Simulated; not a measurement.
# A point defect in SrO: N on an O site

A defect calculation: N on an O site in SrO, supercell of 32 sites, in the charges +1, 0, -1.

Method: DFT PBE, scalar-relativistic, plane waves, PAW.

3 further runs of the same task are left out: 3 set aside as unsound or not needed.

### Step 1. Starting point

Symmetry: Fm-3m, No. 225, cubic system. The conventional cell has a = 5.195 Å, b = 5.195 Å, c = 5.195 Å, α = 90.00°, β = 90.00°, γ = 90.00°. Sr (site symmetry m-3m) is surrounded by 6 O at 2.60 Å. O (site symmetry m-3m) is surrounded by 6 Sr at 2.60 Å.

Coordinates:

```
Sr O
1.0
     0.00000    2.59745    2.59745
     2.59745    0.00000    2.59745
     2.59745    2.59745    0.00000
Sr O
1 1
Cartesian
  2.5975 2.5975 2.5975
  0.0000 0.0000 0.0000
```

It goes back to an entry of the Materials Project.

This cell was relaxed beforehand with the same method: volume 17.52 Å³/atom, gap on the mesh 3.33 eV.

The host's static dielectric tensor, from an earlier linear-response run, has a mean of 20.97.

The perfect supercell (rows -3 1 1; 1 -3 1; 1 1 1 in vectors of this cell) comes from an earlier run at this level (32 atoms, E(σ→0) -65834.0520 eV, gap 3.67 eV on its own mesh).

### Step 2. The defect cell

The atom at (0.000, 0.250, 0.750) of the supercell is replaced. The other atoms start on their ideal sites. Its neighbours are 6 Sr at 2.60 Å.

### Step 3. Relaxing the defect, charge 0

Contents of input.yaml:

```yaml
crystal:
  lattice:
    - [5.194904041, -5.194904041, -5.194904041]
    - [-5.194904041, 5.194904041, -5.194904041]
    - [5.194904041, 5.194904041, 5.194904041]
  atoms:
    - { symbol: Sr, position: [0.75, 0.25, 0.5], spin: 0.143 }
    - { symbol: Sr, position: [0.75, 0.0, 0.75], spin: 0.143 }
    - { symbol: Sr, position: [0.5, 0.5, 0.5] }
    - { symbol: Sr, position: [0.75, 0.75, 0.0] }
    - { symbol: Sr, position: [0.5, 0.25, 0.75] }
    - { symbol: Sr, position: [0.75, 0.5, 0.25] }
    - { symbol: Sr, position: [0.5, 0.0, 0.0] }
    - { symbol: Sr, position: [0.25, 0.75, 0.5] }
    - { symbol: Sr, position: [0.25, 0.5, 0.75], spin: 0.143 }
    - { symbol: Sr, position: [0.5, 0.75, 0.25] }
    - { symbol: Sr, position: [0.0, 0.0, 0.5], spin: 0.143 }
    - { symbol: Sr, position: [0.25, 0.25, 0.0], spin: 0.143 }
    - { symbol: Sr, position: [0.25, 0.0, 0.25] }
    - { symbol: Sr, position: [0.0, 0.75, 0.75] }
    - { symbol: Sr, position: [0.0, 0.5, 0.0], spin: 0.143 }
    - { symbol: Sr, position: [0.0, 0.25, 0.25] }
    - { symbol: "N", position: [0.0, 0.25, 0.75], spin: 0.143 }
    - { symbol: O, position: [0.0, 0.0, 0.0] }
    - { symbol: O, position: [0.75, 0.5, 0.75] }
    - { symbol: O, position: [0.0, 0.75, 0.25] }
    - { symbol: O, position: [0.75, 0.25, 0.0] }
    - { symbol: O, position: [0.0, 0.5, 0.5] }
    - { symbol: O, position: [0.75, 0.0, 0.25] }
    - { symbol: O, position: [0.5, 0.75, 0.75] }
    - { symbol: O, position: [0.5, 0.5, 0.0] }
    - { symbol: O, position: [0.75, 0.75, 0.5] }
    - { symbol: O, position: [0.25, 0.0, 0.75] }
    - { symbol: O, position: [0.5, 0.25, 0.25] }
    - { symbol: O, position: [0.5, 0.0, 0.5] }
    - { symbol: O, position: [0.25, 0.75, 0.0] }
    - { symbol: O, position: [0.25, 0.5, 0.25] }
    - { symbol: O, position: [0.25, 0.25, 0.5] }
  host:
    lattice:
      - [0.0, 2.5974520205, 2.5974520205]
      - [2.5974520205, 0.0, 2.5974520205]
      - [2.5974520205, 2.5974520205, 0.0]
    atoms:
      - { symbol: Sr, position: [0.5, 0.5, 0.5] }
      - { symbol: O, position: [0.0, 0.0, 0.0] }
basis:
  ecutwfc: 420
  xc_grid: 2
kpoints:
  mp_grid: { grid: [2, 2, 2], shift: [0.5, 0.5, 0.5] }
hamiltonian:
  xc: pbe
scf:
  occupations: { method: gaussian, width: 0.01 }
output:
  forces: true
  stress: false
  eigenvalues: true
  populations: true
  charged_corrections:
    defect_position: [0.0, 0.25, 0.75]
    epsilon: [[20.9683, 0.0, 0.0], [0.0, 20.9683, 0.0], [0.0, 0.0, 20.9683]]
  write_density: true
  write_potential: true
  elf: true
  volumetric_format: npy
magnetization:
  spin_polarized: true
relax:
  adjacent_minimum: "off"
  f_tol: 0.025
  max_steps: 45
```

Command:

```sh
$ dft run input.yaml --threads 4 --pin off --max-ram 6144MiB --backend cpu --events-out ev --progress --plain --runs-dir out
```

Output (excerpt; [...] marks lines left out):

```text
Warning: RAYON_NUM_THREADS=4 ignored (pool sized by the plan → 4); use --threads N
[...]
Pseudopotentials: kind: paw
Pseudopotential: Sr, paw, valence charge 10, recommended cutoff 420 eV (normal), Sr.paw
Pseudopotential: N, paw, valence charge 5, recommended cutoff 420 eV (normal), N.paw
Pseudopotential: O, paw, valence charge 6, recommended cutoff 420 eV (normal), O.paw
Functional definition: PBE
[...]
Crystal: 32 atoms, lattice volume = 560.780 Å³
Basis set: ecut = 420 eV, 10889 PW (Γ), exchange–correlation on 128×128×128 points (8 copies of the dense FFT grid, shifted against one another)
Bands: 161, of which v1, the nominal top of the filled ones, is band 128 counted from 1 (127 counted from 0)
[...]
relax step   2: F+E_penalty+E_count = -65647.30825794 eV  Δ(F+E_penalty+E_count) = +1.019e-1 eV  max|allowed force component| = 7.110e-1 eV/Å  Δτ_max = 0.0923 Å  (7 SCF iters, dr2 threshold 5.21e-6 eV, rejected (line search))
[...]
relax step   3: F+E_penalty+E_count = -65647.43955908 eV  Δ(F+E_penalty+E_count) = -2.936e-2 eV  max|allowed force component| = 2.650e-3 eV/Å  Δτ_max = 0.0294 Å  (9 SCF iters, accepted)
SCF converged after 9 iterations
Magnetization: 1.0000 μB (128.0000 up, 127.0000 down)
Absolute magnetization: 1.0465 μB (∫|ρ↑−ρ↓|, with the PAW one-centre terms)
Spin contamination: 0.0067 ħ² per cell (⟨S²⟩ above its minimum at these occupations)
[...]
Free energy (F): -65647.439559 eV
[...]
E sigma→0 (E₀):  -65647.437631 eV
Entropy (-TS):   -0.003857 eV (-0.121 meV/atom)
Fermi energy:    8.409744 eV
[...]
```

### Step 4. The output, continued: N on a O site (a), charge +0, atoms relaxed at the host's cell

The log, continued (excerpt; [...] marks lines left out):

```text
[...]
--- Forces (eV/Å), atoms counted from 1 ---
  atom   1  Sr     0.00113719    -0.00000000     0.00000000
  atom   2  Sr    -0.00000000    -0.00000000    -0.00113719
  atom   3  Sr     0.00000000     0.00000000    -0.00000000
  atom   4  Sr     0.00000000     0.00000000     0.00000000
  atom   5  Sr     0.00000000    -0.00000000    -0.00000000
  atom   6  Sr    -0.00000000    -0.00000000    -0.00000000
[...]
    19      O      7.3259     0.0387
    20      O      7.3389     0.0034
    21      O      7.3389     0.0034
    22      O      7.3389     0.0034
    23      O      7.3259     0.0387
    24      O      7.3389     0.0034
    25      O      7.3389     0.0034
    26      O      7.3389     0.0034
    27      O      7.3259     0.0387
    28      O      7.3389     0.0034
    29      O      7.3389     0.0034
    30      O      7.3389     0.0034
    31      O      7.3389     0.0034
  spilling = 0.019241 (of n_electrons = 255.000000)
```

Wall time 79 s (4 threads of Arm Neoverse N1, shared host); peak memory 1.8 GiB.

The steps of the relaxation:

| step | energy from step 1 (eV/cell) | largest force component (eV/Å) |
| --- | --- | --- |
| 1 | 0.0000 | 0.2886 |
| 2x | 0.1019 | 0.7110 |
| 3 | -0.0294 | 0.0027 |

Step 1 is the start. 1 step was tried and not accepted (marked x).

The largest move, 0.03 Å, is shared by several atoms, Sr1 among them.

Total moment 1.00 μB. The largest moments inside atomic spheres (μB): N17 (0.71).

For the maps the cell is shifted so that the defect's site lies at its middle.

Density in a lattice plane of the grid's cell (edges 9.00 and 9.00 Å, at 0.494 of the third edge), which holds Sr and N and O.

Ten even steps from ' ' (0.03 e/Å³) to '@' (7.15 e/Å³):
```
--..                ::----..                ..==
                    ....                        
            ..                      ......      
          --**--                ..------..      
        ::%%@@==                ::--::--..      
        ..==--..                ::----..        
                                  ..            
....                                            
----..                ::--::                ..--
::--..              ..====::                ::--
--..                ..--::..                ::--
                                              ..
            ....                                
        ..------..                --++--..      
        --::::--..              ::%%@@==        
      ..::----..                ..==--..        
        ....                                    
..                      ....                    
**--..              ..------..                --
@@==                --::::--..              ::%%
```
Columns run along the first of these edges and rows up along the second, over one cell in 24 and 20 even steps from the bottom left corner. Atoms in the plane (fractional): Sr at (0.24, 0.25), Sr at (0.99, 0.51), Sr at (0.74, 0.76), Sr at (0.49, 0.01), N at (0.49, 0.51), O at (0.24, 0.76), O at (0.99, 0.01), O at (0.74, 0.25).

ELF in the same plane.

Values, 12 rows by 12 columns:
```
0.77 0.22 0.04 0.26 0.08 0.80 0.83 0.11 0.03 0.08 0.10 0.69
0.12 0.04 0.54 0.81 0.63 0.07 0.03 0.03 0.49 0.84 0.76 0.08
0.02 0.30 0.81 0.41 0.75 0.10 0.03 0.09 0.85 0.10 0.82 0.03
0.05 0.09 0.71 0.77 0.19 0.05 0.35 0.11 0.79 0.84 0.10 0.03
0.85 0.74 0.08 0.12 0.06 0.62 0.82 0.69 0.09 0.03 0.03 0.49
0.08 0.82 0.03 0.03 0.40 0.82 0.23 0.79 0.17 0.03 0.11 0.83
0.83 0.11 0.03 0.07 0.13 0.75 0.80 0.33 0.04 0.23 0.10 0.80
0.03 0.03 0.49 0.85 0.72 0.11 0.19 0.04 0.52 0.82 0.63 0.06
0.02 0.11 0.82 0.11 0.83 0.03 0.03 0.27 0.82 0.41 0.76 0.11
0.24 0.10 0.81 0.83 0.10 0.03 0.08 0.10 0.71 0.77 0.25 0.04
0.81 0.60 0.07 0.03 0.03 0.48 0.84 0.74 0.07 0.13 0.04 0.53
0.36 0.75 0.10 0.02 0.08 0.84 0.09 0.82 0.03 0.02 0.29 0.81
```
Columns run along the first of these edges and rows up along the second, over one cell in 12 and 12 even steps from the bottom left corner. Atoms in the plane (fractional): Sr at (0.24, 0.25), Sr at (0.99, 0.51), Sr at (0.74, 0.76), Sr at (0.49, 0.01), N at (0.49, 0.51), O at (0.24, 0.76), O at (0.99, 0.01), O at (0.74, 0.25).

Both are smooth fields of the valence electrons: close to the nuclei they are not physical.

Spin density (up less down) in a lattice plane of the grid's cell (edges 9.00 and 9.00 Å, at 0.494 of the third edge), which holds Sr and N and O.

Values in e/Å³, 12 rows by 12 columns:
```
0.00 0.00 0.00 0.00 0.00 0.00 0.00 0.00 0.00 0.00 0.00 0.01
0.00 0.00 0.00 0.00 0.00 0.00 0.00 0.00 0.00 0.00 0.00 0.00
0.00 0.00 0.00 0.01 0.00 0.00 0.00 0.00 0.00 0.00 0.00 0.00
0.00 0.00 0.00 0.00 0.00 0.00 0.01 0.01 0.00 0.00 0.00 0.00
0.00 0.00 0.00 0.00 0.00 0.03 0.16 0.06 0.01 0.00 0.00 0.00
0.00 0.00 0.00 0.00 0.01 0.19 0.50 0.07 0.00 0.00 0.00 0.00
0.00 0.00 0.00 0.00 0.01 0.08 0.09 0.01 0.00 0.00 0.00 0.00
0.00 0.00 0.00 0.00 0.00 0.01 0.01 0.00 0.00 0.00 0.00 0.00
0.00 0.00 0.00 0.00 0.00 0.00 0.00 0.00 0.00 0.01 0.00 0.00
0.00 0.00 0.00 0.00 0.00 0.00 0.00 0.00 0.00 0.00 0.00 0.00
0.01 0.01 0.00 0.00 0.00 0.00 0.00 0.00 0.00 0.00 0.00 0.00
0.04 0.00 0.00 0.00 0.00 0.00 0.00 0.00 0.00 0.00 0.00 0.01
```
Columns run along the first of these edges and rows up along the second, over one cell in 12 and 12 even steps from the bottom left corner. Atoms in the plane (fractional): Sr at (0.24, 0.25), Sr at (0.99, 0.51), Sr at (0.74, 0.76), Sr at (0.49, 0.01), N at (0.49, 0.51), O at (0.24, 0.76), O at (0.99, 0.01), O at (0.74, 0.25).

Outside the cores ELF peaks at 0.84 in the shell around N, 0.7 Å from N; 0.83 in the shell around O, 0.6 Å from O.

[end of part 1 of 3]
